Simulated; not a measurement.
# K2NiF6: a trial structure relaxed, part 2 of 4

Where does K2NiF6 go from the start given, structure listed in a database for this formula (Fm-3m, No. 225)?

DFT PBE, scalar-relativistic, plane waves, PAW. Earlier steps stand in the parts before.

## 3. Rough relaxation on the coarse mesh

Input file input.yaml:

```yaml
crystal:
  lattice:
    - [0.0, 4.0012946835, 4.0012946835]
    - [4.0012946835, 0.0, 4.0012946835]
    - [4.0012946835, 4.0012946835, 0.0]
  atoms:
    - { symbol: K, position: [0.25, 0.25, 0.25] }
    - { symbol: K, position: [0.75, 0.75, 0.75] }
    - { symbol: Ni, position: [0.0, 0.0, 0.0] }
    - { symbol: F, position: [0.77717987, 0.22282013, 0.77717987] }
    - { symbol: F, position: [0.22282013, 0.22282013, 0.77717987] }
    - { symbol: F, position: [0.77717987, 0.77717987, 0.22282013] }
    - { symbol: F, position: [0.22282013, 0.77717987, 0.22282013] }
    - { symbol: F, position: [0.22282013, 0.77717987, 0.77717987] }
    - { symbol: F, position: [0.77717987, 0.22282013, 0.22282013] }
basis:
  ecutwfc: 420
kpoints:
  mp_grid: { grid: [4, 4, 4] }
hamiltonian:
  xc: pbe
scf:
  occupations: { method: gaussian, width: 0.1 }
  lower_state_search: "off"
output:
  forces: true
  stress: true
  eigenvalues: true
relax:
  adjacent_minimum: "off"
  f_tol: 0.04
  max_steps: 70
  cell: { stress_tol: 0.4 }
```

Command:

```sh
> dft run input.yaml --threads 1 --pin off --max-ram 2560MiB --backend cpu --events-out ev --progress --plain --runs-dir out
```

What it wrote:

```text
Warning: RAYON_NUM_THREADS=1 ignored (pool sized by the plan → 1); use --threads N
Engine: dft, aarch64-unknown-linux-gnu
Pseudopotentials: kind: paw
Pseudopotential: K, paw, valence charge 9, recommended cutoff 420 eV (normal), K.paw
Pseudopotential: Ni, paw, valence charge 18, recommended cutoff 420 eV (normal), Ni.paw
Pseudopotential: F, paw, valence charge 7, recommended cutoff 420 eV (normal), F.paw
Functional definition: PBE
  parameter kappa = 0.804
  parameter beta = 0.06672455060314922
  exchange = pbe_x(kappa = kappa, mu = beta*pi^2/3)
  correlation = pbe_c(beta = beta)
Crystal: 9 atoms, lattice volume = 128.124 Å³
Basis set: ecut = 420 eV, 2445 PW (Γ), exchange–correlation on 80×80×80 points (8 copies of the dense FFT grid, shifted against one another)
Bands: 48, of which v1, the nominal top of the filled ones, is band 39 counted from 1 (38 counted from 0)
Symmetry: 48 space group operations
Space group: Fm-3m (ITA 225), of the structure as read, at distance tolerance 5.0e-5 Å
k-points: 8 of 64
Non-local potential: K, projectors of the file, l = 0: 3, l = 1: 2, l = 2: 2
Non-local potential: Ni, projectors of the file, l = 0: 3, l = 1: 2, l = 2: 3, l = 3: 1
Non-local potential: F, projectors of the file, l = 0: 2, l = 1: 2, l = 2: 1
PAW form: soft (Blöchl's): semilocal exchange-correlation on the pseudo side does not see the compensation charge
PAW one-centre angular grid: K, 110 points (default); XC on 64 Gauss nodes
PAW one-centre angular grid: Ni, 590 points (default); XC on 64 Gauss nodes
PAW one-centre angular grid: F, 110 points (default); XC on 64 Gauss nodes
Initial density: superposition of atomic densities (neutral atoms: chi_scale 0, normalization atom), corrected by the library's trained network
Initial wavefunctions: pseudopotential atomic-orbital guess
Functional: x = pbe(κ = 0.804, μ = 0.2195149727645171), c = pbe(β = 0.06672455060314922)
SCF iter   1: F=—  HF=-13768.782899 eV  |F-HF|=—  |Δ(HF+E_count)|=         —  Δρ=3.34e-3  dr2=1.04e-2  ethr=1.77e-3  ⟨swp⟩=6.9  Hψ=1488  notcnv=0  defer=1
preconditioner: auto → Resta (q_TF=auto, 2.512 Å⁻¹)  ε∞=3.6  [insulator: Δε(μ)=1.798 eV  Ē_g=16.963 eV  σ=0.100 eV  W_gap=1.00  n_scr=26 (ndim 8)  ℏωp=27.4 eV  f_vac=0.159  D(μ)=0.00/eV (n_scr^D=0)  ε∞_Penn≈3.6]
SCF iter   2: F=—  HF=-13768.788163 eV  |F-HF|=—  |Δ(HF+E_count)|=   5.26e-3  Δρ=6.19e-3  dr2=3.12e-2  ethr=1.33e-5  ⟨swp⟩=2.0  Hψ=776  notcnv=0  defer=6
SCF iter   3: F=—  HF=-13768.784302 eV  |F-HF|=—  |Δ(HF+E_count)|=   3.86e-3  Δρ=8.28e-4  dr2=2.05e-4  ethr=1.33e-5  ⟨swp⟩=2.0  Hψ=689  notcnv=0  defer=6
SCF iter   4: F=—  HF=-13768.784594 eV  |F-HF|=—  |Δ(HF+E_count)|=   2.92e-4  Δρ=2.75e-4  dr2=7.57e-5  ethr=2.63e-7  ⟨swp⟩=2.0  Hψ=633  notcnv=0  defer=6
SCF iter   5: F=—  HF=-13768.784619 eV  |F-HF|=—  |Δ(HF+E_count)|=   2.46e-5  Δρ=8.44e-5  dr2=1.02e-5  ethr=9.70e-8  ⟨swp⟩=2.2  Hψ=526  notcnv=0  defer=6
SCF iter   6: F=—  HF=-13768.784619 eV  |F-HF|=—  |Δ(HF+E_count)|=   2.75e-8  Δρ=1.84e-5  dr2=3.67e-7  ethr=1.31e-8  ⟨swp⟩=1.8  Hψ=387  notcnv=0  defer=6
SCF iter   7: F=—  HF=-13768.784619 eV  |F-HF|=—  |Δ(HF+E_count)|=   2.87e-7  Δρ=1.25e-5  dr2=1.31e-7  ethr=1.28e-10  ⟨swp⟩=9.9  Hψ=1742  notcnv=0
SCF iter   8: F=-13768.784619 eV  HF=-13768.784619 eV  |F-HF|=1.19e-8  |Δ(HF+E_count)|=   1.17e-9  Δρ=4.06e-6  dr2=1.59e-8  ethr=1.28e-10  ⟨swp⟩=4.9  Hψ=1231  notcnv=0
SCF 1 converged in 8 iterations: F = -13768.784619 eV  dr2 = 1.59e-8
relax step   1: F+E_penalty+E_count = -13768.78461885 eV  Δ(F+E_penalty+E_count) = +0.000e0 eV  max|allowed force component| = 3.697e-1 eV/Å  Δτ_max = 0.0000 Å  P = +4.277 GPa  Ω = 128.124 Å³  (8 SCF iters, dr2 threshold 1.00e-7 eV, accepted)
Crystal: 9 atoms, lattice volume = 143.995 Å³
Basis set: ecut = 420 eV, 2741 PW (Γ), exchange–correlation on 80×80×80 points (8 copies of the dense FFT grid, shifted against one another)
Initial density: handed on by an earlier stage of this run
Initial wavefunctions: those handed on with the density
iter 1 solved again at ethr=1.95e-3 eV; its pass at ethr=3.10e-3 eV (dr2=1.52e0 eV) is discarded
SCF iter   1: F=—  HF=-13768.973840 eV  |F-HF|=—  |Δ(HF+E_count)|=         —  Δρ=3.74e-2  dr2=1.52e0  ethr=1.95e-3  ⟨swp⟩=1.9  Hψ=1848  notcnv=0
preconditioner: auto → Resta (q_TF=auto, 2.463 Å⁻¹)  ε∞=3.4  [insulator: Δε(μ)=1.810 eV  Ē_g=16.592 eV  σ=0.100 eV  W_gap=1.00  n_scr=26 (ndim 8)  ℏωp=25.9 eV  f_vac=0.226  D(μ)=0.00/eV (n_scr^D=0)  ε∞_Penn≈3.4]
SCF iter   2: F=—  HF=-13769.249481 eV  |F-HF|=—  |Δ(HF+E_count)|=   2.76e-1  Δρ=6.50e-2  dr2=3.72e0  ethr=1.95e-3  ⟨swp⟩=3.0  Hψ=786  notcnv=0  recentre
SCF iter   3: F=—  HF=-13768.802795 eV  |F-HF|=—  |Δ(HF+E_count)|=   4.47e-1  Δρ=1.39e-2  dr2=1.38e-1  ethr=1.95e-3  ⟨swp⟩=3.0  Hψ=815  notcnv=0  defer=18
SCF iter   4: F=—  HF=-13768.788431 eV  |F-HF|=—  |Δ(HF+E_count)|=   1.44e-2  Δρ=4.80e-3  dr2=2.28e-2  ethr=1.77e-4  ⟨swp⟩=2.0  Hψ=595  notcnv=0  defer=23
SCF iter   5: F=—  HF=-13768.785081 eV  |F-HF|=—  |Δ(HF+E_count)|=   3.35e-3  Δρ=1.04e-3  dr2=1.99e-3  ethr=2.92e-5  ⟨swp⟩=2.0  Hψ=416  notcnv=0  defer=23
SCF iter   6: F=—  HF=-13768.784426 eV  |F-HF|=—  |Δ(HF+E_count)|=   6.55e-4  Δρ=8.11e-4  dr2=6.95e-4  ethr=2.55e-6  ⟨swp⟩=2.0  Hψ=517  notcnv=0  defer=23
SCF iter   7: F=—  HF=-13768.784318 eV  |F-HF|=—  |Δ(HF+E_count)|=   1.08e-4  Δρ=2.26e-4  dr2=4.64e-5  ethr=8.91e-7  ⟨swp⟩=1.0  Hψ=361  notcnv=0  defer=23
SCF iter   8: F=—  HF=-13768.784304 eV  |F-HF|=—  |Δ(HF+E_count)|=   1.37e-5  Δρ=5.83e-5  dr2=4.89e-6  ethr=5.94e-8  ⟨swp⟩=2.0  Hψ=670  notcnv=0  defer=23
SCF iter   9: F=-13768.784304 eV  HF=-13768.784304 eV  |F-HF|=1.15e-7  |Δ(HF+E_count)|=   7.76e-7  Δρ=1.55e-5  dr2=2.77e-7  ethr=1.15e-9  ⟨swp⟩=11.0  Hψ=1852  notcnv=0
SCF 2 converged in 9 iterations: F = -13768.784304 eV  dr2 = 2.77e-7
relax step   2: F+E_penalty+E_count = -13768.78430354 eV  Δ(F+E_penalty+E_count) = +3.153e-4 eV  max|allowed force component| = 3.479e-1 eV/Å  Δτ_max = 0.0625 Å  P = -0.256 GPa  Ω = 143.995 Å³  energy of the carried Pulay correction = -5.330e-2 eV  (9 SCF iters, dr2 threshold 9.00e-7 eV, accepted)
Crystal: 9 atoms, lattice volume = 137.866 Å³
Basis set: ecut = 420 eV, 2733 PW (Γ), exchange–correlation on 80×80×80 points (8 copies of the dense FFT grid, shifted against one another)
iter 1 solved again at ethr=3.85e-4 eV; its pass at ethr=3.10e-3 eV (dr2=3.01e-1 eV) is discarded
SCF iter   1: F=—  HF=-13768.878628 eV  |F-HF|=—  |Δ(HF+E_count)|=         —  Δρ=1.79e-2  dr2=3.00e-1  ethr=3.85e-4  ⟨swp⟩=2.1  Hψ=1669  notcnv=0
preconditioner: auto → Resta (q_TF=auto, 2.481 Å⁻¹)  ε∞=3.5  [insulator: Δε(μ)=1.791 eV  Ē_g=16.626 eV  σ=0.100 eV  W_gap=1.00  n_scr=26 (ndim 8)  ℏωp=26.5 eV  f_vac=0.193  D(μ)=0.00/eV (n_scr^D=0)  ε∞_Penn≈3.5]
SCF iter   2: F=—  HF=-13768.937217 eV  |F-HF|=—  |Δ(HF+E_count)|=   5.86e-2  Δρ=2.87e-2  dr2=7.10e-1  ethr=3.84e-4  ⟨swp⟩=3.0  Hψ=779  notcnv=0  defer=3  recentre
SCF iter   3: F=—  HF=-13768.847043 eV  |F-HF|=—  |Δ(HF+E_count)|=   9.02e-2  Δρ=6.42e-3  dr2=1.84e-2  ethr=3.84e-4  ⟨swp⟩=2.0  Hψ=762  notcnv=0  defer=4
SCF iter   4: F=—  HF=-13768.845967 eV  |F-HF|=—  |Δ(HF+E_count)|=   1.08e-3  Δρ=9.31e-4  dr2=9.31e-4  ethr=2.36e-5  ⟨swp⟩=3.0  Hψ=602  notcnv=0  defer=3
SCF iter   5: F=—  HF=-13768.845807 eV  |F-HF|=—  |Δ(HF+E_count)|=   1.60e-4  Δρ=3.42e-4  dr2=1.93e-4  ethr=1.19e-6  ⟨swp⟩=1.0  Hψ=367  notcnv=0  defer=3
SCF iter   6: F=—  HF=-13768.845814 eV  |F-HF|=—  |Δ(HF+E_count)|=   7.50e-6  Δρ=2.57e-4  dr2=6.86e-5  ethr=2.47e-7  ⟨swp⟩=2.0  Hψ=519  notcnv=0  defer=3
SCF iter   7: F=—  HF=-13768.845809 eV  |F-HF|=—  |Δ(HF+E_count)|=   5.43e-6  Δρ=4.43e-5  dr2=2.19e-6  ethr=8.80e-8  ⟨swp⟩=1.0  Hψ=367  notcnv=0  defer=3
SCF iter   8: F=-13768.845809 eV  HF=-13768.845809 eV  |F-HF|=5.53e-9  |Δ(HF+E_count)|=   1.64e-7  Δρ=4.37e-6  dr2=4.34e-8  ethr=1.15e-9  ⟨swp⟩=10.0  Hψ=1883  notcnv=0
SCF 3 converged in 8 iterations: F = -13768.845809 eV  dr2 = 4.34e-8
relax step   3: F+E_penalty+E_count = -13768.84580855 eV  Δ(F+E_penalty+E_count) = -6.151e-2 eV  max|allowed force component| = 1.969e-1 eV/Å  Δτ_max = 0.0304 Å  P = +0.762 GPa  Ω = 137.866 Å³  energy of the carried Pulay correction = -3.347e-2 eV  (8 SCF iters, dr2 threshold 9.00e-7 eV, accepted)
[... 11 lines left out ...]
relax step   4: F+E_penalty+E_count = -13768.85080598 eV  Δ(F+E_penalty+E_count) = -4.997e-3 eV  max|allowed force component| = 4.807e-2 eV/Å  Δτ_max = 0.0114 Å  P = -0.204 GPa  Ω = 137.930 Å³  energy of the carried Pulay correction = -3.368e-2 eV  (7 SCF iters, dr2 threshold 9.00e-7 eV, accepted)
[... 9 lines left out ...]
relax step   5: F+E_penalty+E_count = -13768.85137627 eV  Δ(F+E_penalty+E_count) = -5.703e-4 eV  max|allowed force component| = 3.395e-4 eV/Å  Δτ_max = 0.0021 Å  P = -0.002 GPa  Ω = 137.865 Å³  energy of the carried Pulay correction = -3.346e-2 eV  (5 SCF iters, dr2 threshold 1.44e-7 eV, accepted)
[... 11 lines left out ...]
relax step   6: F+E_penalty+E_count = -13768.90567228 eV  Δ(F+E_penalty+E_count) = -5.430e-2 eV  max|allowed force component| = 2.310e-3 eV/Å  Δτ_max = 0.0000 Å  P = +0.765 GPa  Ω = 137.865 Å³  stress off target by 7.65e-1 GPa  SCF on the basis re-selected at this cell (its energy is not comparable with the rows above)  (7 SCF iters)
[... 12 lines left out ...]
relax step   7: F+E_penalty+E_count = -13768.90445694 eV  Δ(F+E_penalty+E_count) = +1.215e-3 eV  max|allowed force component| = 2.444e-4 eV/Å  Δτ_max = 0.0104 Å  P = +0.286 GPa  Ω = 140.569 Å³  energy of the carried Pulay correction = -9.960e-3 eV  (7 SCF iters, dr2 threshold 9.00e-7 eV, accepted)
iter 1 solved again at ethr=1.94e-7 eV; its pass at ethr=3.10e-3 eV (dr2=1.51e-4 eV) is discarded
SCF iter   1: F=—  HF=-13768.907136 eV  |F-HF|=—  |Δ(HF+E_count)|=         —  Δρ=4.09e-4  dr2=1.37e-5  ethr=1.94e-7  ⟨swp⟩=3.0  Hψ=2498  notcnv=0
preconditioner: auto → Resta (q_TF=auto, 2.473 Å⁻¹)  ε∞=3.5  [insulator: Δε(μ)=1.739 eV  Ē_g=16.565 eV  σ=0.100 eV  W_gap=1.00  n_scr=26 (ndim 8)  ℏωp=26.2 eV  f_vac=0.200  D(μ)=0.00/eV (n_scr^D=0)  ε∞_Penn≈3.5]
SCF iter   2: F=—  HF=-13768.911838 eV  |F-HF|=—  |Δ(HF+E_count)|=   4.70e-3  Δρ=2.05e-4  dr2=7.14e-6  ethr=1.76e-8  ⟨swp⟩=2.2  Hψ=650  notcnv=0
SCF iter   3: F=—  HF=-13768.913190 eV  |F-HF|=—  |Δ(HF+E_count)|=   1.35e-3  Δρ=1.66e-4  dr2=1.68e-5  ethr=9.16e-9  ⟨swp⟩=2.0  Hψ=688  notcnv=0  recentre
SCF iter   4: F=—  HF=-13768.913536 eV  |F-HF|=—  |Δ(HF+E_count)|=   3.46e-4  Δρ=5.15e-5  dr2=5.20e-7  ethr=9.16e-9  ⟨swp⟩=2.0  Hψ=688  notcnv=0
SCF iter   5: F=—  HF=-13768.913650 eV  |F-HF|=—  |Δ(HF+E_count)|=   1.14e-4  Δρ=4.71e-6  dr2=2.38e-8  ethr=6.66e-10  ⟨swp⟩=2.0  Hψ=600  notcnv=0
SCF iter   6: F=-13768.913650 eV  HF=-13768.913650 eV  |F-HF|=1.60e-8  |Δ(HF+E_count)|=   4.98e-7  Δρ=1.29e-6  dr2=2.41e-9  ethr=7.38e-12  ⟨swp⟩=7.0  Hψ=1501  notcnv=0
SCF 8 converged in 6 iterations: F = -13768.913650 eV  dr2 = 2.41e-9
relax step   8: F+E_penalty+E_count = -13768.91365045 eV  Δ(F+E_penalty+E_count) = -9.194e-3 eV  max|allowed force component| = 5.161e-4 eV/Å  Δτ_max = 0.0000 Å  P = +0.336 GPa  Ω = 140.569 Å³  stress off target by 3.36e-1 GPa  SCF on the basis re-selected at this cell (its energy is not comparable with the rows above)  (6 SCF iters)
basis re-selected at this cell: Δ(F+E_penalty+E_count) = -9.194e-3 eV, ΔP = +0.050 GPa vs the last step (what re-selecting the basis moved, of the pressure what is left beyond the Pulay correction that the steps carried, after the strain that the cell walked since its last selection, with what the two solves' SCF thresholds leave and, on support functions, any second-order correction that the steps lacked; it is no measure of the basis error at this ecutwfc). This SCF's stress stands 3.36e-1 GPa from its target on what of the cell is left free (relax.cell.stress_tol is 4.00e-1 GPa) and its largest allowed force component is 5.16e-4 eV/Å (relax.f_tol is 4.00e-2 eV/Å): within both
SCF converged after 6 iterations
Free energy (F): -13768.913650 eV
Harris-Foulkes:  -13768.913650 eV  (|F-HF|=1.60e-8)
Internal energy: -13768.913650 eV  (E = F + TS)
E sigma→0 (E₀):  -13768.913650 eV
Fermi energy:    2.094569 eV
--- Per-component energies (eV) ---
  E_band       = -1046.919478
  E_kinetic    = 2016.918799
  E_local      = -11582.674642  (includes V_loc(G=0)·N_el)
  E_nonlocal   = 1087.616210
  E_hartree    = 4716.387667
  E_xc         = -833.078362
  E_vxc        = -1051.503384  (∫ρ·V_xc dr)
  E_paw        = -4380.368515  (= ΣΔE_a)
  E_vpaw       = -950.066366  (= ΣTr[D̂ρ^β])
  E_aug_tail   = 0.013442  (compensation charges beyond the density's cutoff)
  E_ewald      = -4793.728249
  E_smearing   = -0.000000  (= −TS)
  E_closure    = 0.000000  (closes the sum)
  Σ components = -13768.913650   (vs F -13768.913650, Δ=0.00e0)
--- Forces (eV/Å), atoms counted from 1 ---
  atom   1  K      0.00000000     0.00000000     0.00000000
  atom   2  K     -0.00000000    -0.00000000    -0.00000000
  atom   3  Ni    -0.00000000     0.00000000     0.00000000
  atom   4  F     -0.00000000    -0.00051607    -0.00000000
  atom   5  F      0.00000000     0.00000000     0.00051607
  atom   6  F     -0.00000000    -0.00000000    -0.00051607
  atom   7  F      0.00000000     0.00051607     0.00000000
  atom   8  F     -0.00051607     0.00000000     0.00000000
  atom   9  F      0.00051607    -0.00000000    -0.00000000
  max |Σ_I F_I| component: 2.39e-18 eV/Å
--- Stress (GPa, compression-positive) ---
        0.335649      -0.000000      -0.000000
       -0.000000       0.335649      -0.000000
       -0.000000      -0.000000       0.335649
  P = ⅓ Tr σ = 0.3356 GPa (3.356 kbar)
--- Band table (eV; the first three rows and the last of 8) ---
  k-point 0: bands = ["-102.6852", "-63.0171", "-63.0171", "-63.0171", "-24.8154", "-24.7800", "-19.8916", "-19.2077", "-19.2077", "-19.2077", "-19.1060", "-19.1060", "-8.4062", "-8.4062", "-8.4062", "-8.2763", "-8.2763", "-8.2763", "-3.1687", "-3.0217", "-3.0217", "-2.3225", "-2.3225", "-2.3225", "-1.7418", "-1.7418", "-1.7418", "0.0108", "0.0108", "0.0108", "0.1695", "0.1695", "0.1695", "0.6590", "0.6590", "0.6590", "1.0780", "1.0780", "1.0780", "3.2922", "3.2922", "8.4323", "11.1785", "11.1785", "11.8581", "11.8581", "11.8581", "13.4828"]
  k-point 1: bands = ["-102.6852", "-63.0171", "-63.0171", "-63.0171", "-24.8087", "-24.7838", "-19.8834", "-19.2310", "-19.2006", "-19.2006", "-19.1147", "-19.1147", "-8.3761", "-8.3761", "-8.3449", "-8.2835", "-8.2835", "-8.2568", "-3.0613", "-3.0613", "-3.0547", "-2.3659", "-2.3118", "-2.3118", "-1.8341", "-1.6384", "-1.6384", "-0.0923", "-0.0874", "-0.0874", "0.0515", "0.1429", "0.1429", "0.5793", "0.5793", "0.6137", "1.0770", "1.1153", "1.1153", "3.2419", "3.2419", "9.0871", "11.5232", "11.5232", "11.6776", "12.2118", "12.2118", "13.4315"]
  k-point 2: bands = ["-102.6852", "-63.0171", "-63.0171", "-63.0171", "-24.7949", "-24.7946", "-19.8745", "-19.2550", "-19.1916", "-19.1916", "-19.1253", "-19.1253", "-8.3255", "-8.3255", "-8.3109", "-8.3109", "-8.2655", "-8.2540", "-3.0973", "-3.0973", "-2.9339", "-2.3904", "-2.2998", "-2.2998", "-1.9378", "-1.5342", "-1.5342", "-0.3517", "-0.1855", "-0.1855", "0.0995", "0.1250", "0.1250", "0.4922", "0.4922", "0.5605", "1.0680", "1.1448", "1.1448", "3.1942", "3.1942", "10.5002", "10.6066", "12.1959", "12.1959", "12.4107", "12.4107", "13.2412"]
  k-point 7: bands = ["-102.6852", "-63.0171", "-63.0171", "-63.0171", "-24.7938", "-24.7938", "-19.8693", "-19.2320", "-19.2124", "-19.2124", "-19.1327", "-19.1165", "-8.3310", "-8.3147", "-8.2965", "-8.2965", "-8.2380", "-8.2279", "-3.1953", "-3.0804", "-2.8235", "-2.3930", "-2.3930", "-2.2655", "-1.6691", "-1.6214", "-1.6214", "-0.2005", "-0.2005", "-0.1012", "-0.1012", "-0.0886", "-0.0004", "0.3839", "0.5269", "0.5269", "1.1110", "1.1110", "1.2201", "3.0493", "3.2273", "11.3848", "11.3848", "11.3988", "12.0038", "12.3717", "12.3717", "13.1659"]
--- Relaxed structure (6 steps of the walk, 6 accepted, 2 SCFs on fresh bases) ---
  F+E_penalty+E_count = -13768.91365045 eV   max|allowed force component| = 5.161e-4 eV/Å   (the final SCF, on the basis selected at the relaxed cell)
  cell:  # Å, volume = 140.5695 Å³
    - [-2.204544732715335e-33, 4.126865809218466, 4.126865809218466]
    - [4.126865809218466, 2.106618051458123e-33, 4.126865809218466]
    - [4.126865809218466, 4.126865809218466, 9.880244832536604e-34]
  atoms:
    - { symbol: K, position: [0.24999999999999997, 0.24999999999999997, 0.24999999999999997] }
    - { symbol: K, position: [0.75, 0.75, 0.75] }
    - { symbol: Ni, position: [3.853693729304896e-19, -4.574083617919685e-34, -8.425943506694157e-34] }
    - { symbol: F, position: [0.78133383807494, 0.21866616192505994, 0.78133383807494] }
    - { symbol: F, position: [0.21866616192505978, 0.21866616192505978, 0.7813338380749402] }
    - { symbol: F, position: [0.78133383807494, 0.78133383807494, 0.21866616192505994] }
    - { symbol: F, position: [0.21866616192505978, 0.7813338380749402, 0.21866616192505978] }
    - { symbol: F, position: [0.21866616192505994, 0.78133383807494, 0.78133383807494] }
    - { symbol: F, position: [0.7813338380749402, 0.21866616192505978, 0.21866616192505978] }
```

Wall time 30 s (1 thread of Arm Neoverse V1, shared host); peak memory 0.41 GiB.

Relaxation path:

| step | E - E(step 1) (eV/cell) | largest force component (eV/Å) | pressure (GPa) | volume (Å³) |
| --- | --- | --- | --- | --- |
| 1 | 0.0000 | 0.3697 | 4.28 | 128.12 |
| 2 | 0.0003 | 0.3479 | -0.26 | 143.99 |
| 3 | -0.0612 | 0.1969 | 0.76 | 137.87 |
| 4 | -0.0662 | 0.0481 | -0.20 | 137.93 |
| 5 | -0.0668 | 0.0003 | 0.00 | 137.87 |
| 6 | -0.1211 | 0.0023 | 0.77 | 137.87 |
| 7 | -0.1198 | 0.0002 | 0.29 | 140.57 |
| 8 | -0.1290 | 0.0005 | 0.34 | 140.57 |

Step 1 is the start. Steps 6, 8 each repeat the geometry before them on a plane-wave basis chosen anew, so the energy can jump there without any move.

Lengths and angles in the start's conventional setting:

|  | before | after | change |
| --- | --- | --- | --- |
| a (Å) | 8.003 | 8.254 | +3.1 % |
| b (Å) | 8.003 | 8.254 | +3.1 % |
| c (Å) | 8.003 | 8.254 | +3.1 % |
| volume (Å³/atom) | 14.24 | 15.62 | +9.7 % |
| shortest distance (Å) | 1.783 | 1.805 | +1.2 % |
| space group (0.01 Å) | Fm-3m | Fm-3m | same |

The run keeps the 48 symmetry operations of the start, so it could not have lowered the symmetry.

[end of part 2 of 4]
